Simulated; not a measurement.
**TiC: a strain scan and further scans**

The task, for TiC: see how energy and stress answer to the strain pattern (1, -1, 0, 0, 0, 0) and see how energy and stress answer to the strain pattern (0, 0, 0, 1, 0, 0).

Program: an electronic-structure code. Level of theory: DFT r2SCAN, scalar-relativistic, plane waves, PAW. These are calculated values, not measurements.

1 further run of the same task is left out (set aside as unsound or not needed). Runs told in other sessions of the task aren't counted.

### Step 1. The starting structure

The structure is cubic, space group Fm-3m (No. 225). Conventional cell: a = 4.328 Å, b = 4.328 Å, c = 4.328 Å, α = 90.00°, β = 90.00°, γ = 90.00°. Around Ti (site symmetry m-3m) lie 6 C at 2.16 Å. C (site symmetry m-3m) has 6 Ti at 2.16 Å in its first shell of neighbours.

Structure file:

```
CELL_PARAMETERS angstrom
0.00000 2.16400 2.16400
2.16400 0.00000 2.16400
2.16400 2.16400 0.00000
ATOMIC_POSITIONS crystal
Ti 0.00000 0.00000 0.00000
C 0.50000 0.50000 0.50000
```

It is the result of an earlier relaxation at this level (volume 10.13 Å³/atom; gap on the mesh: none (metal)).

### Step 2. Zero of the scan

Input file input.yaml:

```yaml
crystal:
  lattice:
    - [0.0, 2.164, 2.164]
    - [2.164, 0.0, 2.164]
    - [2.164, 2.164, 0.0]
  atoms:
    - { symbol: Ti, position: [0.0, 0.0, 0.0] }
    - { symbol: C, position: [0.5, 0.5, 0.5] }
basis:
  ecutwfc: 500
kpoints:
  mp_grid: { grid: [24, 24, 24] }
hamiltonian:
  xc: r2scan
scf:
  occupations: { method: gaussian, width: 0.15 }
output:
  forces: true
  stress: true
  eigenvalues: true
```

Command:

```bash
$ dft run input.yaml --threads 1 --pin off --max-ram 2560MiB --backend cpu --events-out ev --progress --plain --runs-dir out
```

Output, cut to the lines that bear on the results:

```text
Warning: RAYON_NUM_THREADS=1 ignored (pool sized by the plan → 1); use --threads N
[...]
Pseudopotentials: kind: paw
Pseudopotential: Ti, paw, valence charge 12, recommended cutoff 500 eV (meta_gga), Ti.paw
Pseudopotential: C, paw, valence charge 4, recommended cutoff 500 eV (meta_gga), C.paw
Functional definition: r2SCAN
[...]
Crystal: 2 atoms, lattice volume = 20.268 Å³
Basis set: ecut = 500 eV, 531 PW (Γ), exchange–correlation on 96×96×96 points (64 copies of the dense FFT grid, shifted against one another)
Bands: 12, of which v1, the nominal top of the filled ones, is band 8 counted from 1 (7 counted from 0)
Symmetry: 48 space group operations
Space group: Fm-3m (ITA 225), of the structure as read, at distance tolerance 2.7e-5 Å
k-points: 413 of 13824
[...]
SCF iter   1: F=—  HF=-2757.962364 eV  |F-HF|=—  |Δ(HF+E_count)|=         —  Δρ=1.86e-2  dr2=7.53e-2  dr2_τ=1.39e-1  ethr=1.77e-3  ⟨swp⟩=4.5  Hψ=25848  notcnv=0
[...]
SCF iter   6: F=-2758.016801 eV  HF=-2758.016801 eV  |F-HF|=2.85e-9  |Δ(HF+E_count)|=   7.45e-7  Δρ=1.67e-5  dr2=4.35e-8  dr2_τ=3.92e-9  ethr=6.25e-10  ⟨swp⟩=5.8  Hψ=23534  notcnv=0
[...]
SCF converged after 6 iterations
Free energy (F): -2758.016801 eV
[...]
E sigma→0 (E₀):  -2758.015331 eV
Entropy (-TS):   -0.002939 eV (-1.469 meV/atom)
Fermi energy:    14.792762 eV
[...]
--- Forces (eV/Å), atoms counted from 1 ---
  atom   1  Ti    -0.00000000     0.00000000    -0.00000000
  atom   2  C      0.00000000    -0.00000000    -0.00000000
[...]
--- Stress (GPa, compression-positive) ---
       -0.038117      -0.000000       0.000000
       -0.000000      -0.038117       0.000000
       -0.000000       0.000000      -0.038117
  P = ⅓ Tr σ = -0.0381 GPa (-0.381 kbar)
--- Band table (eV; the first three rows and the last of 413) ---
  k-point 0: bands = ["-44.2054", "-19.1703", "-19.1703", "-19.1703", "1.5372", "15.6367", "15.6367", "15.6367", "16.4671", "16.4671", "16.4671", "16.5282"]
[...]
```

Run time: 22 s. Hardware: 1 thread of Intel Xeon at 2.50GHz (Skylake/Cascade Lake), shared host; peak memory 0.49 GiB.

The reference gives a free energy of -2758.0168 eV, pressure -0.04 GPa, largest force 0.000 eV/Å and gap on the mesh none (metal).

### Step 3. The scan: a strain scan

The cell is strained by ε times the Voigt pattern (1, -1, 0, 0, 0, 0) (xx, yy, zz, yz, xz, xy; engineering shear), with fractional coordinates fixed (clamped ions). The stress on the pattern is the sum of the stress components weighted by it, tension positive.

### Step 4. ε = -0.1500

Changes to input.yaml since step 2:

```diff
@@ -2,5 +2,5 @@
   lattice:
-    - [0.0, 2.164, 2.164]
-    - [2.164, 0.0, 2.164]
-    - [2.164, 2.164, 0.0]
+    - [0.0, 2.4886, 2.164]
+    - [1.8394, 0.0, 2.164]
+    - [1.8394, 2.4886, 0.0]
   atoms:
```

Command:

```bash
$ dft run input.yaml --threads 1 --pin off --max-ram 2560MiB --backend cpu --events-out ev --progress --plain --runs-dir out
```

Output, cut to the lines that bear on the results:

```text
Warning: RAYON_NUM_THREADS=1 ignored (pool sized by the plan → 1); use --threads N
[...]
Pseudopotentials: kind: paw
Pseudopotential: Ti, paw, valence charge 12, recommended cutoff 500 eV (meta_gga), Ti.paw
Pseudopotential: C, paw, valence charge 4, recommended cutoff 500 eV (meta_gga), C.paw
Functional definition: r2SCAN
[...]
Crystal: 2 atoms, lattice volume = 19.812 Å³
Basis set: ecut = 500 eV, 497 PW (Γ), exchange–correlation on 100×96×96 points (64 copies of the dense FFT grid, shifted against one another)
Bands: 12, of which v1, the nominal top of the filled ones, is band 8 counted from 1 (7 counted from 0)
Symmetry: 8 space group operations
Space group: Fmmm (ITA 69), of the structure as read, at distance tolerance 2.7e-5 Å
k-points: 1963 of 13824
[...]
SCF iter   1: F=—  HF=-2756.483417 eV  |F-HF|=—  |Δ(HF+E_count)|=         —  Δρ=1.50e-2  dr2=4.14e-2  dr2_τ=1.97e-1  ethr=1.77e-3  ⟨swp⟩=4.7  Hψ=124623  notcnv=0
[...]
SCF iter   8: F=-2756.544578 eV  HF=-2756.544578 eV  |F-HF|=8.86e-10  |Δ(HF+E_count)|=   3.76e-8  Δρ=2.97e-6  dr2=1.28e-9  dr2_τ=1.12e-10  ethr=6.25e-10  ⟨swp⟩=5.2  Hψ=96781  notcnv=0
[...]
SCF converged after 8 iterations
Free energy (F): -2756.544578 eV
[...]
E sigma→0 (E₀):  -2756.543290 eV
Entropy (-TS):   -0.002576 eV (-1.288 meV/atom)
Fermi energy:    15.283981 eV
[...]
--- Forces (eV/Å), atoms counted from 1 ---
  atom   1  Ti     0.00000000     0.00000000    -0.00000000
  atom   2  C      0.00000000     0.00000000    -0.00000000
[...]
--- Stress (GPa, compression-positive) ---
      142.066105      -0.000000      -0.000000
       -0.000000     -28.437505      -0.000000
       -0.000000      -0.000000       8.102480
  P = ⅓ Tr σ = 40.5770 GPa (405.770 kbar)
--- Band table (eV; the first three rows and the last of 1963) ---
  k-point 0: bands = ["-43.4638", "-18.6072", "-18.5260", "-18.3080", "1.8061", "15.0471", "15.4314", "16.1603", "16.3811", "16.7304", "17.2424", "17.5201"]
[...]
```

Wall time 1.8 min (1 thread of Intel Xeon at 2.50GHz (Skylake/Cascade Lake), shared host); peak memory 0.92 GiB.

### Step 5. At ε = 0.1125

Changes to input.yaml since step 4:

```diff
@@ -2,5 +2,5 @@
   lattice:
-    - [0.0, 2.4886, 2.164]
-    - [1.8394, 0.0, 2.164]
-    - [1.8394, 2.4886, 0.0]
+    - [0.0, 1.92055, 2.164]
+    - [2.40745, 0.0, 2.164]
+    - [2.40745, 1.92055, 0.0]
   atoms:
@@ -20 +20,5 @@
   eigenvalues: true
+  write_density: true
+  write_potential: true
+  elf: true
+  volumetric_format: npy
```

Command:

```bash
$ dft run input.yaml --threads 1 --pin off --max-ram 2560MiB --backend cpu --events-out ev --progress --plain --runs-dir out
```

Output:

```text
Warning: RAYON_NUM_THREADS=1 ignored (pool sized by the plan → 1); use --threads N
Engine: dft, x86_64-unknown-linux-gnu
Pseudopotentials: kind: paw
Pseudopotential: Ti, paw, valence charge 12, recommended cutoff 500 eV (meta_gga), Ti.paw
Pseudopotential: C, paw, valence charge 4, recommended cutoff 500 eV (meta_gga), C.paw
Functional definition: r2SCAN
  parameter k0 = 0.174
  parameter k1 = 0.065
  parameter a1 = 4.9479
  exchange = r2scan_x(k0 = k0, k1 = k1, a1 = a1)
  correlation = r2scan_c
Crystal: 2 atoms, lattice volume = 20.011 Å³
Basis set: ecut = 500 eV, 509 PW (Γ), exchange–correlation on 96×96×96 points (64 copies of the dense FFT grid, shifted against one another)
Bands: 12, of which v1, the nominal top of the filled ones, is band 8 counted from 1 (7 counted from 0)
Symmetry: 8 space group operations
Space group: Fmmm (ITA 69), of the structure as read, at distance tolerance 2.7e-5 Å
k-points: 1963 of 13824
Non-local potential: Ti, projectors of the file, l = 0: 3, l = 1: 2, l = 2: 3, l = 3: 1
Non-local potential: C, projectors of the file, l = 0: 2, l = 1: 2, l = 2: 1
PAW form: soft (Blöchl's): semilocal exchange-correlation on the pseudo side does not see the compensation charge
PAW frozen core: Ti, regenerated for the run's functional (the file was generated under x = pbe(κ = 0.804, μ = 0.2195149727645171), c = pbe(β = 0.06672455060314922))
PAW frozen core: C, regenerated for the run's functional (the file was generated under x = pbe(κ = 0.804, μ = 0.2195149727645171), c = pbe(β = 0.06672455060314922))
PAW one-centre angular grid: Ti, 590 points (default); XC on 160 Gauss nodes
PAW one-centre angular grid: C, 302 points (default); XC on 239 of its mesh's 2573 points in the sphere
Initial density: superposition of atomic densities (neutral atoms: chi_scale 0, normalization atom), corrected by the library's trained network
Initial wavefunctions: pseudopotential atomic-orbital guess
Functional: x = r2scan, c = r2scan; τ floored in thin density (d = 2e-4 eV/Å³)
SCF iter   1: F=—  HF=-2757.209791 eV  |F-HF|=—  |Δ(HF+E_count)|=         —  Δρ=1.60e-2  dr2=5.10e-2  dr2_τ=1.68e-1  ethr=1.77e-3  ⟨swp⟩=4.6  Hψ=124258  notcnv=0
preconditioner: auto → Kerker (q_TF=auto, 2.628 Å⁻¹)  [metal: Δε(μ)=0.004 eV  Ē_g=8.773 eV  σ=0.150 eV  W_gap=0.02  n_scr=10 (ndim 8)  ℏωp=23.5 eV  f_vac=0.000  D(μ)=0.23/eV (n_scr^D=0)]
SCF iter   2: F=—  HF=-2757.265818 eV  |F-HF|=—  |Δ(HF+E_count)|=   5.60e-2  Δρ=5.71e-3  dr2=3.29e-3  dr2_τ=9.31e-4  ethr=3.18e-4  ⟨swp⟩=2.0  Hψ=55047  notcnv=0  defer=9
SCF iter   3: F=—  HF=-2757.266984 eV  |F-HF|=—  |Δ(HF+E_count)|=   1.17e-3  Δρ=3.17e-3  dr2=8.54e-4  dr2_τ=7.61e-5  ethr=2.06e-5  ⟨swp⟩=2.3  Hψ=30838  notcnv=0  defer=9
SCF iter   4: F=—  HF=-2757.267604 eV  |F-HF|=—  |Δ(HF+E_count)|=   6.20e-4  Δρ=9.39e-4  dr2=1.89e-4  dr2_τ=9.96e-6  ethr=5.34e-6  ⟨swp⟩=2.6  Hψ=34547  notcnv=0  defer=9
SCF iter   5: F=—  HF=-2757.267637 eV  |F-HF|=—  |Δ(HF+E_count)|=   3.25e-5  Δρ=2.49e-4  dr2=1.30e-5  dr2_τ=4.35e-7  ethr=1.18e-6  ⟨swp⟩=2.1  Hψ=30336  notcnv=0  defer=9
SCF iter   6: F=—  HF=-2757.267645 eV  |F-HF|=—  |Δ(HF+E_count)|=   8.62e-6  Δρ=7.95e-5  dr2=1.49e-6  dr2_τ=8.94e-8  ethr=8.15e-8  ⟨swp⟩=2.1  Hψ=32090  notcnv=0  defer=9
SCF iter   7: F=-2757.267645 eV  HF=-2757.267645 eV  |F-HF|=3.82e-11  |Δ(HF+E_count)|=   2.19e-7  Δρ=1.45e-5  dr2=4.47e-8  dr2_τ=7.34e-10  ethr=6.25e-10  ⟨swp⟩=6.3  Hψ=133642  notcnv=0
SCF 1 converged in 7 iterations: F = -2757.267645 eV  dr2 = 4.47e-8
SCF converged after 7 iterations
Free energy (F): -2757.267645 eV
Harris-Foulkes:  -2757.267645 eV  (|F-HF|=3.82e-11)
Internal energy: -2757.264982 eV  (E = F + TS)
E sigma→0 (E₀):  -2757.266314 eV
Entropy (-TS):   -0.002663 eV (-1.332 meV/atom)
Fermi energy:    15.079224 eV
--- Per-component energies (eV) ---
  E_band       = -120.927244
  E_kinetic    = 367.298460
  E_local      = -791.377534  (includes V_loc(G=0)·N_el)
  E_nonlocal   = 31.992156
  E_hartree    = 323.259906
  E_xc         = -143.216187
  E_vxc        = -202.229811  (∫ρ·V_xc dr)
  E_paw        = -1156.936340  (= ΣΔE_a)
  E_vpaw       = -185.778732  (= ΣTr[D̂ρ^β])
  E_aug_tail   = 0.000098  (compensation charges beyond the density's cutoff)
  E_vtau       = 12.653850  (kinetic-family band-sum trace: ∫τ·v_τ [+ j·A + Jᵃ·Aᵃ] dr)
  E_ewald      = -1388.007312
  E_core_change = -0.278231  (= ΣΔE_core)
  E_smearing   = -0.002663  (= −TS)
  E_closure    = 0.000000  (closes the sum)
  Σ components = -2757.267645   (vs F -2757.267645, Δ=0.00e0)
--- Forces (eV/Å), atoms counted from 1 ---
  atom   1  Ti     0.00000000     0.00000000    -0.00000000
  atom   2  C      0.00000000     0.00000000     0.00000000
  max |Σ_I F_I| component: 1.38e-30 eV/Å
--- Stress (GPa, compression-positive) ---
      -24.822645       0.000000       0.000000
        0.000000      88.214360       0.000000
        0.000000       0.000000       4.163434
  P = ⅓ Tr σ = 22.5184 GPa (225.184 kbar)
--- Band table (eV; the first three rows and the last of 1963) ---
  k-point 0: bands = ["-43.7760", "-18.8909", "-18.7393", "-18.6743", "1.6829", "15.0819", "15.7270", "16.0591", "16.2191", "16.6294", "16.9227", "17.1095"]
  k-point 1: bands = ["-43.7746", "-18.8937", "-18.7444", "-18.6785", "1.7271", "14.9729", "15.3297", "15.9134", "16.2025", "16.6395", "17.0300", "17.1734"]
  k-point 2: bands = ["-43.7702", "-18.9027", "-18.7626", "-18.6869", "1.8585", "14.6248", "14.7019", "15.5718", "15.9503", "16.7630", "17.3785", "17.5887"]
  k-point 1962: bands = ["-43.6481", "-19.2394", "-19.0536", "-18.9409", "3.8584", "11.2692", "13.7158", "15.0559", "15.4168", "17.3892", "18.1107", "19.5035"]
```

Wall time 2.4 min (1 thread of Intel Xeon at 2.50GHz (Skylake/Cascade Lake), shared host); peak memory 0.89 GiB.

The maps below are laid out on this run's own conventional cell (a, b, c = 3.841, 4.328, 4.815 Å).

Density in a lattice plane of the grid's cell (edges 3.84 and 4.81 Å, at 0.000 of the third edge), which holds Ti and C.

Values in e/Å³, 12 rows by 10 columns:
```
 7.17  4.31  0.84  0.71  1.30  1.48  1.30  0.71  0.84  4.30
 1.25  0.65  0.28  0.35  0.56  0.69  0.56  0.35  0.27  0.65
 0.33  0.27  0.21  0.21  0.27  0.33  0.28  0.21  0.21  0.28
 0.69  0.56  0.35  0.28  0.65  1.25  0.65  0.27  0.35  0.56
 1.48  1.30  0.71  0.84  4.31  7.17  4.30  0.84  0.71  1.30
 1.65  1.81  1.00  1.64  7.63 10.12  7.63  1.64  1.00  1.81
 1.48  1.30  0.71  0.84  4.30  7.17  4.31  0.84  0.71  1.30
 0.69  0.56  0.35  0.27  0.65  1.25  0.65  0.28  0.35  0.56
 0.33  0.28  0.21  0.21  0.28  0.33  0.27  0.21  0.21  0.27
 1.25  0.65  0.27  0.35  0.56  0.69  0.56  0.35  0.28  0.65
 7.17  4.30  0.84  0.71  1.30  1.48  1.30  0.71  0.84  4.31
10.12  7.63  1.64  1.00  1.81  1.65  1.81  1.00  1.64  7.63
```
Columns run along the first of these edges and rows up along the second, over one cell in 10 and 12 even steps from the bottom left corner. Atoms in the plane (fractional): Ti at (0.00, 0.00), Ti at (0.50, 0.50), C at (0.00, 0.50), C at (0.50, 0.00).

ELF in the same plane.

Values, 12 rows by 10 columns:
```
0.52 0.62 0.25 0.64 0.74 0.46 0.74 0.64 0.26 0.63
0.46 0.25 0.10 0.52 0.75 0.76 0.75 0.52 0.10 0.26
0.29 0.28 0.23 0.23 0.28 0.29 0.28 0.23 0.23 0.28
0.76 0.75 0.52 0.10 0.25 0.46 0.26 0.10 0.52 0.75
0.46 0.74 0.64 0.25 0.62 0.52 0.63 0.26 0.64 0.74
0.00 0.57 0.66 0.44 0.48 0.00 0.48 0.44 0.66 0.57
0.46 0.74 0.64 0.26 0.63 0.52 0.62 0.25 0.64 0.74
0.76 0.75 0.52 0.10 0.26 0.46 0.25 0.10 0.52 0.75
0.29 0.28 0.23 0.23 0.28 0.29 0.28 0.23 0.23 0.28
0.46 0.26 0.10 0.52 0.75 0.76 0.75 0.52 0.10 0.25
0.52 0.63 0.26 0.64 0.74 0.46 0.74 0.64 0.25 0.62
0.00 0.48 0.44 0.66 0.57 0.00 0.57 0.66 0.44 0.48
```
Columns run along the first of these edges and rows up along the second, over one cell in 10 and 12 even steps from the bottom left corner. Atoms in the plane (fractional): Ti at (0.00, 0.00), Ti at (0.50, 0.50), C at (0.00, 0.50), C at (0.50, 0.00).

Both are smooth fields of the valence electrons: close to the nuclei they are not physical.

The highest ELF values outside the cores: 0.81 beside C, off the lines to its neighbours, 0.7 Å from C.

### Step 6. Point ε = -0.0750

Input file input.yaml:

```yaml
crystal:
  lattice:
    - [0.0, 2.3263, 2.164]
    - [2.0017, 0.0, 2.164]
    - [2.0017, 2.3263, 0.0]
  atoms:
    - { symbol: Ti, position: [0.0, 0.0, 0.0] }
    - { symbol: C, position: [0.5, 0.5, 0.5] }
basis:
  ecutwfc: 500
kpoints:
  mp_grid: { grid: [24, 24, 24] }
hamiltonian:
  xc: r2scan
scf:
  occupations: { method: gaussian, width: 0.15 }
output:
  forces: true
  stress: true
  eigenvalues: true
```

Command:

```bash
$ dft run input.yaml --threads 1 --pin off --max-ram 2560MiB --backend cpu --events-out ev --progress --plain --runs-dir out
```

Output, cut to the lines that bear on the results:

```text
Warning: RAYON_NUM_THREADS=1 ignored (pool sized by the plan → 1); use --threads N
[...]
Pseudopotentials: kind: paw
Pseudopotential: Ti, paw, valence charge 12, recommended cutoff 500 eV (meta_gga), Ti.paw
Pseudopotential: C, paw, valence charge 4, recommended cutoff 500 eV (meta_gga), C.paw
Functional definition: r2SCAN
[...]
Crystal: 2 atoms, lattice volume = 20.154 Å³
Basis set: ecut = 500 eV, 533 PW (Γ), exchange–correlation on 96×96×96 points (64 copies of the dense FFT grid, shifted against one another)
Bands: 12, of which v1, the nominal top of the filled ones, is band 8 counted from 1 (7 counted from 0)
Symmetry: 8 space group operations
Space group: Fmmm (ITA 69), of the structure as read, at distance tolerance 2.7e-5 Å
k-points: 1963 of 13824
[...]
SCF iter   1: F=—  HF=-2757.654627 eV  |F-HF|=—  |Δ(HF+E_count)|=         —  Δρ=1.71e-2  dr2=6.10e-2  dr2_τ=1.51e-1  ethr=1.77e-3  ⟨swp⟩=4.6  Hψ=122554  notcnv=0
[...]
SCF iter   7: F=-2757.710651 eV  HF=-2757.710651 eV  |F-HF|=1.28e-9  |Δ(HF+E_count)|=   2.04e-8  Δρ=4.09e-6  dr2=3.45e-9  dr2_τ=3.01e-10  ethr=4.48e-10  ⟨swp⟩=2.8  Hψ=82327  notcnv=0
[...]
SCF converged after 7 iterations
Free energy (F): -2757.710651 eV
[...]
E sigma→0 (E₀):  -2757.709219 eV
Entropy (-TS):   -0.002863 eV (-1.432 meV/atom)
Fermi energy:    14.927654 eV
[...]
--- Forces (eV/Å), atoms counted from 1 ---
  atom   1  Ti     0.00000000     0.00000000     0.00000000
  atom   2  C      0.00000000     0.00000000     0.00000000
[...]
--- Stress (GPa, compression-positive) ---
       47.490225       0.000000       0.000000
        0.000000     -19.577113       0.000000
        0.000000       0.000000       1.626760
  P = ⅓ Tr σ = 9.8466 GPa (98.466 kbar)
--- Band table (eV; the first three rows and the last of 1963) ---
  k-point 0: bands = ["-44.0089", "-19.0782", "-18.9441", "-18.9339", "1.5996", "15.1909", "15.8261", "16.0123", "16.2752", "16.4105", "16.5432", "16.9462"]
[...]
```

Run time: 2.3 min. Hardware: 1 thread of Intel Xeon at 2.50GHz (Skylake/Cascade Lake), shared host; peak memory 0.92 GiB.

### Step 7. Point ε = 0.0375

Changes to input.yaml since step 6:

```diff
@@ -2,5 +2,5 @@
   lattice:
-    - [0.0, 2.3263, 2.164]
-    - [2.0017, 0.0, 2.164]
-    - [2.0017, 2.3263, 0.0]
+    - [0.0, 2.08285, 2.164]
+    - [2.24515, 0.0, 2.164]
+    - [2.24515, 2.08285, 0.0]
   atoms:
```

Command:

```bash
$ dft run input.yaml --threads 1 --pin off --max-ram 2560MiB --backend cpu --events-out ev --progress --plain --runs-dir out
```

Output, cut to the lines that bear on the results:

```text
Warning: RAYON_NUM_THREADS=1 ignored (pool sized by the plan → 1); use --threads N
[...]
Pseudopotentials: kind: paw
Pseudopotential: Ti, paw, valence charge 12, recommended cutoff 500 eV (meta_gga), Ti.paw
Pseudopotential: C, paw, valence charge 4, recommended cutoff 500 eV (meta_gga), C.paw
Functional definition: r2SCAN
[...]
Crystal: 2 atoms, lattice volume = 20.239 Å³
Basis set: ecut = 500 eV, 525 PW (Γ), exchange–correlation on 96×96×96 points (64 copies of the dense FFT grid, shifted against one another)
Bands: 12, of which v1, the nominal top of the filled ones, is band 8 counted from 1 (7 counted from 0)
Symmetry: 8 space group operations
Space group: Fmmm (ITA 69), of the structure as read, at distance tolerance 2.7e-5 Å
k-points: 1963 of 13824
[...]
SCF iter   1: F=—  HF=-2757.889496 eV  |F-HF|=—  |Δ(HF+E_count)|=         —  Δρ=1.82e-2  dr2=7.11e-2  dr2_τ=1.42e-1  ethr=1.77e-3  ⟨swp⟩=4.5  Hψ=122425  notcnv=0
[...]
SCF iter   6: F=-2757.944362 eV  HF=-2757.944362 eV  |F-HF|=1.84e-8  |Δ(HF+E_count)|=   9.62e-7  Δρ=1.64e-5  dr2=3.48e-8  dr2_τ=3.94e-9  ethr=6.25e-10  ⟨swp⟩=3.6  Hψ=100709  notcnv=0
[...]
SCF converged after 6 iterations
Free energy (F): -2757.944362 eV
[...]
E sigma→0 (E₀):  -2757.942910 eV
Entropy (-TS):   -0.002904 eV (-1.452 meV/atom)
Fermi energy:    14.828364 eV
[...]
--- Forces (eV/Å), atoms counted from 1 ---
  atom   1  Ti    -0.00000000     0.00000000     0.00000000
  atom   2  C      0.00000000     0.00000000    -0.00000000
[...]
--- Stress (GPa, compression-positive) ---
      -11.972991       0.000000      -0.000000
        0.000000      18.867336      -0.000000
       -0.000000      -0.000000       0.324591
  P = ⅓ Tr σ = 2.4063 GPa (24.063 kbar)
--- Band table (eV; the first three rows and the last of 1963) ---
  k-point 0: bands = ["-44.1549", "-19.1706", "-19.1122", "-19.0852", "1.5522", "15.3747", "15.6845", "15.9817", "16.2805", "16.3501", "16.4866", "16.6533"]
[...]
```

Run time: 1.8 min. Hardware: 1 thread of Intel Xeon at 2.50GHz (Skylake/Cascade Lake), shared host; peak memory 0.92 GiB.

### Step 8. The scan collected

All points in order; energies are free energies above the reference cell:

| ε | ΔE (meV/atom) | stress on the pattern (GPa) | pressure (GPa) |
| --- | --- | --- | --- |
| -0.1500 | 736.1 | -170.50 | 40.6 |
| -0.0750 | 153.1 | -67.07 | 9.8 |
| 0.0000 | 0.0 | 0.00 | 0.0 |
| 0.0375 | 36.2 | 30.84 | 2.4 |
| 0.1125 | 374.6 | 113.04 | 22.5 |

### Step 9. The scan: energy and stress against strain

The cell is strained by ε times the Voigt pattern (0, 0, 0, 1, 0, 0) (xx, yy, zz, yz, xz, xy; engineering shear), with fractional coordinates fixed (clamped ions). The stress on the pattern is the sum of the stress components weighted by it, tension positive.

[end of part 1 of 2]
